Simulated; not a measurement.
**C₅H₁₆N₂Si: single points with varied inputs**

How do the results and run time of C₅H₁₆N₂Si respond when the settings are drawn wide?

The runs use an electronic-structure code, Gaussian basis; the settings change from run to run.

## (1) The geometry

The structure was relaxed beforehand with PBE0-D4 in a triple-zeta def2 set.

SMILES `CN(C)N[Si](C)(C)C`, 24 atoms, charge 0, spin multiplicity 1.

Atoms are counted from 1 here; the program's logs count them from 0.

Bond lengths: C1–N2 1.445 Å, C1–H9 1.092 Å, C1–H10 1.090 Å, C1–H11 1.106 Å, N2–C3 1.445 Å, N2–N4 1.400 Å, C3–H12 1.093 Å, C3–H13 1.090 Å, C3–H14 1.105 Å, N4–Si5 1.729 Å, N4–H15 1.016 Å, Si5–C6 1.869 Å, Si5–C7 1.874 Å, Si5–C8 1.871 Å, C6–H16 1.094 Å, C6–H17 1.093 Å, C6–H18 1.093 Å, C7–H19 1.093 Å and more. Angles: N2–C1–H9 109.9°, N2–C1–H10 109.5°, N2–C1–H11 112.1°, H9–C1–H10 108.8°, H9–C1–H11 108.1°, H10–C1–H11 108.3°, C1–N2–C3 112.0°, C1–N2–N4 111.6°, C3–N2–N4 110.9°, N2–C3–H12 109.7°, N2–C3–H13 109.2°, N2–C3–H14 112.2°, H12–C3–H13 109.0°, H12–C3–H14 108.3°, H13–C3–H14 108.4°, N2–N4–Si5 118.4°, N2–N4–H15 114.8°, Si5–N4–H15 124.2° and more.

## (2) LC-wPBE/def2-TZVP

Set apart from the defaults: atoms shaken by 0.03 Å.

Input file in.yaml:

```yaml
crystal:
  periodic: [false, false, false]
  atoms:
    - {symbol: C, position_ang: [-1.740635, -1.871348, -0.218180]}
    - {symbol: N, position_ang: [-0.409679, -1.383953, -0.556239]}
    - {symbol: C, position_ang: [0.395681, -2.456477, -1.044127]}
    - {symbol: N, position_ang: [0.212407, -0.693751, 0.478275]}
    - {symbol: Si, position_ang: [0.376095, 1.026936, 0.369535]}
    - {symbol: C, position_ang: [1.339218, 1.426005, -1.149990]}
    - {symbol: C, position_ang: [-1.308803, 1.854192, 0.210453]}
    - {symbol: C, position_ang: [1.202905, 1.566992, 1.854689]}
    - {symbol: H, position_ang: [-2.252764, -2.348916, -0.937365]}
    - {symbol: H, position_ang: [-2.360796, -1.068049, 0.186321]}
    - {symbol: H, position_ang: [-1.665554, -2.528987, 0.680179]}
    - {symbol: H, position_ang: [-0.088058, -2.869734, -1.904831]}
    - {symbol: H, position_ang: [1.330980, -2.022794, -1.406885]}
    - {symbol: H, position_ang: [0.603476, -3.178404, -0.338694]}
    - {symbol: H, position_ang: [0.329476, -1.223608, 1.296058]}
    - {symbol: H, position_ang: [1.381913, 2.536840, -1.301986]}
    - {symbol: H, position_ang: [2.351347, 1.208456, -1.076872]}
    - {symbol: H, position_ang: [0.917558, 0.998703, -2.095248]}
    - {symbol: H, position_ang: [-1.901405, 1.505558, -0.716014]}
    - {symbol: H, position_ang: [-1.958238, 1.648816, 1.046951]}
    - {symbol: H, position_ang: [-1.291279, 2.911047, 0.100794]}
    - {symbol: H, position_ang: [1.398111, 2.648267, 1.913416]}
    - {symbol: H, position_ang: [2.258991, 1.130758, 2.026231]}
    - {symbol: H, position_ang: [0.616993, 1.363402, 2.781779]}
basis:
  gaussian: {orbitals: def2-TZVP}
hamiltonian: {xc: {name: LC-wPBE}}
output: {forces: true}
```

Command:

```console
$ dft run in.yaml --threads 4 --pin off --events-out ev --progress --plain --max-ram 46080MiB --backend cuda --devices 0, --max-vram 37GiB
```

What it wrote, cut to the lines that bear on the results:

```text
Functional definition: LC-wPBE
  name "LC-wPBE"
  cite "Vydrov & Scuseria, J. Chem. Phys. 125, 234109 (2006) doi:10.1063/1.2409292"
  cite "Heyd & Scuseria, J. Chem. Phys. 120, 7274 (2004) doi:10.1063/1.1668634"
  cite "Ernzerhof & Perdew, J. Chem. Phys. 109, 3313 (1998) doi:10.1063/1.476928"
  cite "Perdew, Burke & Ernzerhof, Phys. Rev. Lett. 77, 3865 (1996) doi:10.1103/PhysRevLett.77.3865"
  parent pbe
[...]
2166 factors; their error is unknown
783 factors; integrals over basis functions are off by at most 1.4e-5 eV
[...]
mean field -16299.80354125 eV, -599.0067317371 hartree, gradient 2.3e-5 eV, S^2 0.000000; 0 other end points of the search recorded, 0 dependent functions left out
[...]
reference -16299.80354126 eV, -599.0067317375 hartree; 37, 37 occupied and 313, 313 virtual orbitals, 2166 factors
Total energy: -16299.80354126 eV, -599.0067317375 hartree
Atom 0 at    -1.740635    -1.871348    -0.218180 Å, force     1.904962     1.990115     4.587619 eV/Å
Atom 1 at    -0.409679    -1.383953    -0.556239 Å, force    -1.073228     0.142389    -0.463124 eV/Å
Atom 2 at     0.395681    -2.456477    -1.044127 Å, force     0.492151     2.280312    -1.972852 eV/Å
Atom 3 at     0.212407    -0.693751     0.478275 Å, force    -0.359757     0.719127    -0.975625 eV/Å
Atom 4 at     0.376095     1.026936     0.369535 Å, force    -1.301313    -0.614706    -1.608988 eV/Å
[...]
Atom 8 at    -2.252764    -2.348916    -0.937365 Å, force    -1.426043    -1.697502    -3.000424 eV/Å
Atom 9 at    -2.360796    -1.068049     0.186321 Å, force     0.103895     0.301839    -0.440256 eV/Å
Atom 10 at    -1.665554    -2.528987     0.680179 Å, force    -0.015735    -0.243215    -0.453620 eV/Å
Atom 11 at    -0.088058    -2.869734    -1.904831 Å, force    -0.353669    -0.571846    -0.479341 eV/Å
Atom 12 at     1.330980    -2.022794    -1.406885 Å, force     0.085590    -0.164524     0.121450 eV/Å
Atom 13 at     0.603476    -3.178404    -0.338694 Å, force     0.441292    -1.953041     1.841863 eV/Å
Atom 14 at     0.329476    -1.223608     1.296058 Å, force     0.205833    -0.758561     1.386123 eV/Å
Atom 15 at     1.381913     2.536840    -1.301986 Å, force    -0.437343    -0.718704     0.109380 eV/Å
Atom 16 at     2.351347     1.208456    -1.076872 Å, force     1.997066    -1.005264     0.161244 eV/Å
Atom 17 at     0.917558     0.998703    -2.095248 Å, force     0.333214     0.222366     0.908352 eV/Å
Atom 18 at    -1.901405     1.505558    -0.716014 Å, force     1.101894     0.243611     1.315052 eV/Å
Atom 19 at    -1.958238     1.648816     1.046951 Å, force    -0.176871    -0.183185     0.478414 eV/Å
Atom 20 at    -1.291279     2.911047     0.100794 Å, force     0.350537     1.117874    -0.011286 eV/Å
Atom 21 at     1.398111     2.648267     1.913416 Å, force    -0.268747    -0.150656    -0.346094 eV/Å
Atom 22 at     2.258991     1.130758     2.026231 Å, force    -1.733082     0.344474    -0.396845 eV/Å
Atom 23 at     0.616993     1.363402     2.781779 Å, force     0.342618    -0.078989    -0.640461 eV/Å
Dipole moment:    -0.009145    -0.135887     0.176165 e Å
```

It took 6.5 s on 1 × H100 (card shared with other runs) with 4 threads of AMD EPYC 7R13, shared host.

Largest force 5.351 eV/Å, dipole 1.07 D.

## (3) PBE0/aug-pcseg-2

Set apart from the defaults: D4 dispersion.

Input file in.yaml:

```yaml
crystal:
  periodic: [false, false, false]
  atoms:
    - {symbol: C, position_ang: [-1.708518, -1.877498, -0.154734]}
    - {symbol: N, position_ang: [-0.420400, -1.381064, -0.580540]}
    - {symbol: C, position_ang: [0.417963, -2.432783, -1.109308]}
    - {symbol: N, position_ang: [0.231606, -0.691364, 0.448412]}
    - {symbol: Si, position_ang: [0.351954, 1.030042, 0.337268]}
    - {symbol: C, position_ang: [1.353250, 1.476844, -1.176119]}
    - {symbol: C, position_ang: [-1.330120, 1.844041, 0.196209]}
    - {symbol: C, position_ang: [1.208882, 1.573085, 1.909129]}
    - {symbol: H, position_ang: [-2.211934, -2.368840, -0.990582]}
    - {symbol: H, position_ang: [-2.324925, -1.045245, 0.185969]}
    - {symbol: H, position_ang: [-1.621351, -2.606937, 0.671629]}
    - {symbol: H, position_ang: [-0.081985, -2.913399, -1.953627]}
    - {symbol: H, position_ang: [1.358746, -2.003205, -1.452844]}
    - {symbol: H, position_ang: [0.644156, -3.206863, -0.354132]}
    - {symbol: H, position_ang: [0.339251, -1.216602, 1.311106]}
    - {symbol: H, position_ang: [1.399418, 2.559701, -1.321337]}
    - {symbol: H, position_ang: [2.375391, 1.098484, -1.096736]}
    - {symbol: H, position_ang: [0.898678, 1.038271, -2.068464]}
    - {symbol: H, position_ang: [-1.867224, 1.462919, -0.676703]}
    - {symbol: H, position_ang: [-1.942135, 1.652275, 1.081587]}
    - {symbol: H, position_ang: [-1.236698, 2.927704, 0.079667]}
    - {symbol: H, position_ang: [1.345161, 2.657841, 1.916673]}
    - {symbol: H, position_ang: [2.195956, 1.113098, 2.002251]}
    - {symbol: H, position_ang: [0.624896, 1.309483, 2.795214]}
basis:
  gaussian: {orbitals: aug-pcseg-2}
hamiltonian: {xc: {name: PBE0}, dispersion: d4}
output: {forces: true}
```

The command is unchanged.

What it wrote, cut to the lines that bear on the results:

```text
Functional definition: PBE0
  name "PBE0"
  cite "Adamo & Barone, J. Chem. Phys. 110, 6158 (1999) doi:10.1063/1.478522"
  cite "Perdew, Burke & Ernzerhof, Phys. Rev. Lett. 77, 3865 (1996) doi:10.1103/PhysRevLett.77.3865"
  parent pbe
[...]
2712 factors; their error is unknown
[...]
mean field -16294.70215685 eV, -598.8192593185 hartree, gradient 1.5e-5 eV, S^2 0.000000; 0 other end points of the search recorded, 0 dependent functions left out
[...]
reference -16294.70223241 eV, -598.8192620952 hartree; 37, 37 occupied and 703, 703 virtual orbitals, 2712 factors
Total energy: -16295.21771314 eV, -598.8382056626 hartree
Atom 0 at    -1.708518    -1.877498    -0.154734 Å, force    -0.045375    -0.009163     0.006685 eV/Å
Atom 1 at    -0.420400    -1.381064    -0.580540 Å, force    -0.005520    -0.021282    -0.005732 eV/Å
[...]
Atom 14 at     0.339251    -1.216602     1.311106 Å, force    -0.002401     0.019675    -0.034187 eV/Å
Atom 15 at     1.399418     2.559701    -1.321337 Å, force    -0.001275    -0.031438     0.003055 eV/Å
Atom 16 at     2.375391     1.098484    -1.096736 Å, force    -0.026991     0.011257    -0.003216 eV/Å
Atom 17 at     0.898678     1.038271    -2.068464 Å, force     0.013828     0.012594     0.023140 eV/Å
Atom 18 at    -1.867224     1.462919    -0.676703 Å, force     0.012455     0.010237     0.023682 eV/Å
Atom 19 at    -1.942135     1.652275     1.081587 Å, force     0.016059     0.004986    -0.024129 eV/Å
Atom 20 at    -1.236698     2.927704     0.079667 Å, force    -0.003038    -0.030993     0.002638 eV/Å
Atom 21 at     1.345161     2.657841     1.916673 Å, force    -0.002834    -0.030284     0.001198 eV/Å
Atom 22 at     2.195956     1.113098     2.002251 Å, force    -0.026858     0.013535    -0.001475 eV/Å
Atom 23 at     0.624896     1.309483     2.795214 Å, force     0.016767     0.007354    -0.024164 eV/Å
Dipole moment:    -0.055034    -0.157896     0.096654 e Å
```

Run time: 7.5 s. Hardware: 1 × H100 (card shared with other runs) with 4 threads of AMD EPYC 7R13, shared host; peak host memory 1.5 GiB.

Largest force 0.054 eV/Å, dipole 0.93 D.

## (4) BLYP/STO-3G

Options: a point charge of 0.50 e beside it, D4 dispersion.

Edit in.yaml of step 3 so:

```diff
@@ -28,4 +28,3 @@
 basis:
-  gaussian: {orbitals: aug-pcseg-2}
-hamiltonian: {xc: {name: PBE0}, dispersion: d4}
-output: {forces: true}
+  gaussian: {orbitals: STO-3G, point_charges: [{charge: 0.50, position_ang: [5.415, -0.932, -0.155]}]}
+hamiltonian: {xc: {name: BLYP}, dispersion: d4}
```

Command:

```console
$ dft run in.yaml --threads 4 --pin off --events-out ev --progress --plain --max-ram 46080MiB --backend cpu
```

What it wrote:

```text
Functional definition: BLYP
  name "BLYP"
  cite "Becke, Phys. Rev. A 38, 3098 (1988) doi:10.1103/PhysRevA.38.3098"
  cite "Lee, Yang & Parr, Phys. Rev. B 37, 785 (1988) doi:10.1103/PhysRevB.37.785"
  parameter beta = 0.0042
  parameter a = 0.04918
  parameter b = 0.132
  parameter c = 0.2533
  parameter d = 0.349
  exchange = b88_x(beta = beta)
  correlation = lyp_c(a = a, b = b, c = c, d = d)
820 factors; integrals over basis functions are off by at most 4.2e-5 eV
mean field evaluation 1: about -16100.9369 eV, gradient 2.5e1 eV
mean field evaluation 2: about -16100.6771 eV, gradient 2.7e1 eV
mean field evaluation 4: about -16102.8272 eV, gradient 1.1e0 eV
mean field evaluation 8: about -16102.5981 eV, gradient 4.0e-2 eV
mean field -16102.59813130 eV, -591.7595665924 hartree, gradient 1.5e-5 eV, S^2 0.000000; 0 other end points of the search recorded, 0 dependent functions left out
reference -16102.59850374 eV, -591.7595802791 hartree; 37, 37 occupied and 23, 23 virtual orbitals, 820 factors
Total energy: -16103.88023957 eV, -591.8066832021 hartree
```

Wall time 0.8 s (4 threads of AMD EPYC 7R13, shared host).

## (5) rPW86-PBE/def2-mTZVPP

Options: atoms shaken by 0.03 Å, a grid of angular degree 11.

Input file in.yaml:

```yaml
crystal:
  periodic: [false, false, false]
  atoms:
    - {symbol: C, position_ang: [-1.691652, -1.887494, -0.179524]}
    - {symbol: N, position_ang: [-0.474938, -1.391723, -0.567412]}
    - {symbol: C, position_ang: [0.454026, -2.422932, -1.103582]}
    - {symbol: N, position_ang: [0.244842, -0.736848, 0.476864]}
    - {symbol: Si, position_ang: [0.328977, 1.014027, 0.320882]}
    - {symbol: C, position_ang: [1.350748, 1.440958, -1.187505]}
    - {symbol: C, position_ang: [-1.335588, 1.833751, 0.162119]}
    - {symbol: C, position_ang: [1.273963, 1.573538, 1.868722]}
    - {symbol: H, position_ang: [-2.238572, -2.349885, -1.044971]}
    - {symbol: H, position_ang: [-2.334834, -1.072688, 0.184811]}
    - {symbol: H, position_ang: [-1.636381, -2.556209, 0.651445]}
    - {symbol: H, position_ang: [-0.100008, -2.926744, -1.917136]}
    - {symbol: H, position_ang: [1.354336, -2.031270, -1.473993]}
    - {symbol: H, position_ang: [0.592696, -3.187331, -0.348024]}
    - {symbol: H, position_ang: [0.335160, -1.218508, 1.316042]}
    - {symbol: H, position_ang: [1.443167, 2.563309, -1.323865]}
    - {symbol: H, position_ang: [2.350459, 1.058847, -1.099838]}
    - {symbol: H, position_ang: [0.884190, 1.038237, -2.075311]}
    - {symbol: H, position_ang: [-1.883295, 1.475018, -0.652752]}
    - {symbol: H, position_ang: [-1.896851, 1.671183, 1.092656]}
    - {symbol: H, position_ang: [-1.215112, 2.950676, 0.135705]}
    - {symbol: H, position_ang: [1.372140, 2.644659, 1.880297]}
    - {symbol: H, position_ang: [2.192751, 1.121746, 2.009415]}
    - {symbol: H, position_ang: [0.647787, 1.270603, 2.785549]}
basis:
  gaussian: {orbitals: def2-mTZVPP, final_grid: {core_spheres: 5, valence_spheres: 4, degree: 11}}
hamiltonian: {xc: {name: rPW86-PBE}}
output: {forces: true}
```

Launched as before.

What it wrote, cut to the lines that bear on the results:

```text
Functional definition: rPW86-PBE
  name "rPW86-PBE"
  cite "Murray, Lee & Langreth, J. Chem. Theory Comput. 5, 2754 (2009) doi:10.1021/ct900365q"
  cite "Perdew, Burke & Ernzerhof, Phys. Rev. Lett. 77, 3865 (1996) doi:10.1103/PhysRevLett.77.3865"
  parent pbe
[...]
2400 factors; their error is unknown
[...]
mean field -16333.82308213 eV, -600.2569268053 hartree, gradient 4.4e-5 eV, S^2 0.000000; 0 other end points of the search recorded, 0 dependent functions left out
[...]
reference -16333.82313773 eV, -600.2569288487 hartree; 37, 37 occupied and 213, 213 virtual orbitals, 2400 factors
Total energy: -16333.82313773 eV, -600.2569288487 hartree
Atom 0 at    -1.691652    -1.887494    -0.179524 Å, force    -3.010763    -0.093345    -0.219480 eV/Å
Atom 1 at    -0.474938    -1.391723    -0.567412 Å, force     3.932463     0.950969    -1.495102 eV/Å
[...]
Atom 14 at     0.335160    -1.218508     1.316042 Å, force     0.121667    -1.194159     2.103426 eV/Å
Atom 15 at     1.443167     2.563309    -1.323865 Å, force    -0.174098    -1.018626     0.085539 eV/Å
Atom 16 at     2.350459     1.058847    -1.099838 Å, force     0.719711    -0.336382     0.005219 eV/Å
Atom 17 at     0.884190     1.038237    -2.075311 Å, force    -0.195425    -0.258484    -0.488460 eV/Å
Atom 18 at    -1.883295     1.475018    -0.652752 Å, force    -1.130386    -0.359111    -1.540963 eV/Å
Atom 19 at    -1.896851     1.671183     1.092656 Å, force    -0.250303    -0.231118    -0.049447 eV/Å
Atom 20 at    -1.215112     2.950676     0.135705 Å, force    -0.072014    -0.730972    -0.371796 eV/Å
Atom 21 at     1.372140     2.644659     1.880297 Å, force     0.172390     0.666506     0.042589 eV/Å
Atom 22 at     2.192751     1.121746     2.009415 Å, force     2.282097    -0.981104     0.162923 eV/Å
Atom 23 at     0.647787     1.270603     2.785549 Å, force     0.612136     0.507103    -1.100158 eV/Å
Dipole moment:    -0.076101    -0.172228     0.104599 e Å
```

It took 2.3 s on 4 threads of AMD EPYC 7R13, shared host.

Largest force 4.313 eV/Å, dipole 1.03 D.

## (6) PBE-QIDH/def2-mTZVPP

Options: multiplicity 3, finite nuclei, the search for lower states set to light.

Input file in.yaml:

```yaml
crystal:
  periodic: [false, false, false]
  atoms:
    - {symbol: C, position_ang: [-1.708518, -1.877498, -0.154734]}
    - {symbol: N, position_ang: [-0.420400, -1.381064, -0.580540]}
    - {symbol: C, position_ang: [0.417963, -2.432783, -1.109308]}
    - {symbol: N, position_ang: [0.231606, -0.691364, 0.448412]}
    - {symbol: Si, position_ang: [0.351954, 1.030042, 0.337268]}
    - {symbol: C, position_ang: [1.353250, 1.476844, -1.176119]}
    - {symbol: C, position_ang: [-1.330120, 1.844041, 0.196209]}
    - {symbol: C, position_ang: [1.208882, 1.573085, 1.909129]}
    - {symbol: H, position_ang: [-2.211934, -2.368840, -0.990582]}
    - {symbol: H, position_ang: [-2.324925, -1.045245, 0.185969]}
    - {symbol: H, position_ang: [-1.621351, -2.606937, 0.671629]}
    - {symbol: H, position_ang: [-0.081985, -2.913399, -1.953627]}
    - {symbol: H, position_ang: [1.358746, -2.003205, -1.452844]}
    - {symbol: H, position_ang: [0.644156, -3.206863, -0.354132]}
    - {symbol: H, position_ang: [0.339251, -1.216602, 1.311106]}
    - {symbol: H, position_ang: [1.399418, 2.559701, -1.321337]}
    - {symbol: H, position_ang: [2.375391, 1.098484, -1.096736]}
    - {symbol: H, position_ang: [0.898678, 1.038271, -2.068464]}
    - {symbol: H, position_ang: [-1.867224, 1.462919, -0.676703]}
    - {symbol: H, position_ang: [-1.942135, 1.652275, 1.081587]}
    - {symbol: H, position_ang: [-1.236698, 2.927704, 0.079667]}
    - {symbol: H, position_ang: [1.345161, 2.657841, 1.916673]}
    - {symbol: H, position_ang: [2.195956, 1.113098, 2.002251]}
    - {symbol: H, position_ang: [0.624896, 1.309483, 2.795214]}
basis:
  gaussian: {orbitals: def2-mTZVPP, nuclear_model: gaussian}
magnetization: {spin_polarized: true, initial_magnetization: 2}
hamiltonian: {xc: {name: PBE-QIDH}}
scf: {lower_state_search: light}
```

Launched as before.

What it wrote, cut to the lines that bear on the results:

```text
Functional definition: PBE-QIDH
  name "PBE-QIDH"
  cite "Brémond, Sancho-García, Pérez-Jiménez & Adamo, J. Chem. Phys. 141, 031101 (2014) doi:10.1063/1.4890314"
  cite "Perdew, Burke & Ernzerhof, Phys. Rev. Lett. 77, 3865 (1996) doi:10.1103/PhysRevLett.77.3865"
[...]
2331 factors; integrals over basis functions are off by at most 1.4e-3 eV
[...]
mean field -16268.67860473 eV, -597.8629114174 hartree, gradient 7.4e-6 eV, S^2 2.009113; 4 other end points of the search recorded, 0 dependent functions left out
12 core orbitals not correlated: weight in the atoms' cores, before any rotation towards them, 1.000 or more for the frozen orbitals, at most 0.000 for the correlated occupied ones
reference -16268.67862094 eV, -597.8629120131 hartree; 26, 24 occupied and 212, 214 virtual orbitals, 2331 factors
second order -38.52590414 eV of doubles, -0.00000000 eV of singles
Total energy: -16281.52058899 eV, -598.3348456343 hartree
```

Run time: 22 s. Hardware: 4 threads of AMD EPYC 7R13, shared host.

⟨S²⟩ 2.009.

## (7) B97/cc-pVTZ-DK

This run has atoms shaken by 0.15 Å, high accuracy.

Input file in.yaml:

```yaml
crystal:
  periodic: [false, false, false]
  atoms:
    - {symbol: C, position_ang: [-1.751802, -1.808447, -0.217725]}
    - {symbol: N, position_ang: [-0.504276, -1.388112, -0.777081]}
    - {symbol: C, position_ang: [0.304592, -2.655487, -1.588813]}
    - {symbol: N, position_ang: [0.174096, -0.732488, 0.595733]}
    - {symbol: Si, position_ang: [0.466710, 1.079098, 0.366140]}
    - {symbol: C, position_ang: [1.370925, 1.675453, -1.031526]}
    - {symbol: C, position_ang: [-1.178054, 1.804716, 0.087171]}
    - {symbol: C, position_ang: [1.210029, 1.501641, 1.744062]}
    - {symbol: H, position_ang: [-2.261881, -2.251130, -1.087000]}
    - {symbol: H, position_ang: [-2.478383, -1.017809, 0.170719]}
    - {symbol: H, position_ang: [-1.768186, -2.587830, 0.539736]}
    - {symbol: H, position_ang: [0.155351, -3.025104, -2.032021]}
    - {symbol: H, position_ang: [1.373521, -1.907268, -1.351805]}
    - {symbol: H, position_ang: [0.492644, -3.067113, -0.294798]}
    - {symbol: H, position_ang: [0.528344, -1.200805, 1.200657]}
    - {symbol: H, position_ang: [1.503045, 2.444939, -1.374908]}
    - {symbol: H, position_ang: [2.365562, 1.181726, -0.886875]}
    - {symbol: H, position_ang: [0.968693, 0.972398, -2.082494]}
    - {symbol: H, position_ang: [-1.982620, 1.368071, -0.400981]}
    - {symbol: H, position_ang: [-1.951309, 1.553100, 0.961381]}
    - {symbol: H, position_ang: [-1.346691, 3.014659, 0.189914]}
    - {symbol: H, position_ang: [1.769275, 2.582615, 2.194728]}
    - {symbol: H, position_ang: [1.875349, 0.938693, 2.029311]}
    - {symbol: H, position_ang: [0.363285, 1.439947, 3.121935]}
basis:
  gaussian: {orbitals: cc-pVTZ-DK}
hamiltonian: {xc: {name: B97}}
accuracy: high
```

Command:

```console
$ dft run in.yaml --threads 4 --pin off --events-out ev --progress --plain --max-ram 46080MiB --backend cuda --devices 0, --max-vram 37GiB
```

What it wrote, cut to the lines that bear on the results:

```text
Functional definition: B97
  name "B97"
  cite "Becke, J. Chem. Phys. 107, 8554 (1997) doi:10.1063/1.475007"
[...]
      + integral(e_c_pw_opposite_spin*poly(b97_u_opposite, cos0, cos1, cos2))
8709 factors; integrals over basis functions are off by at most 7.2e-8 eV
[...]
mean field -16297.33656479 eV, -598.9160720244 hartree, gradient 3.0e-8 eV, S^2 0.000000; 0 other end points of the search recorded, 0 dependent functions left out
reference -16297.33656830 eV, -598.9160721534 hartree; 37, 37 occupied and 431, 431 virtual orbitals, 8709 factors
Total energy: -16297.33656830 eV, -598.9160721534 hartree
Relativity: scalar
```

Run time: 17 s. Hardware: 1 × H100 (card shared with other runs) with 4 threads of AMD EPYC 7R13, shared host; peak host memory 2.5 GiB.

[end of part 1 of 2]
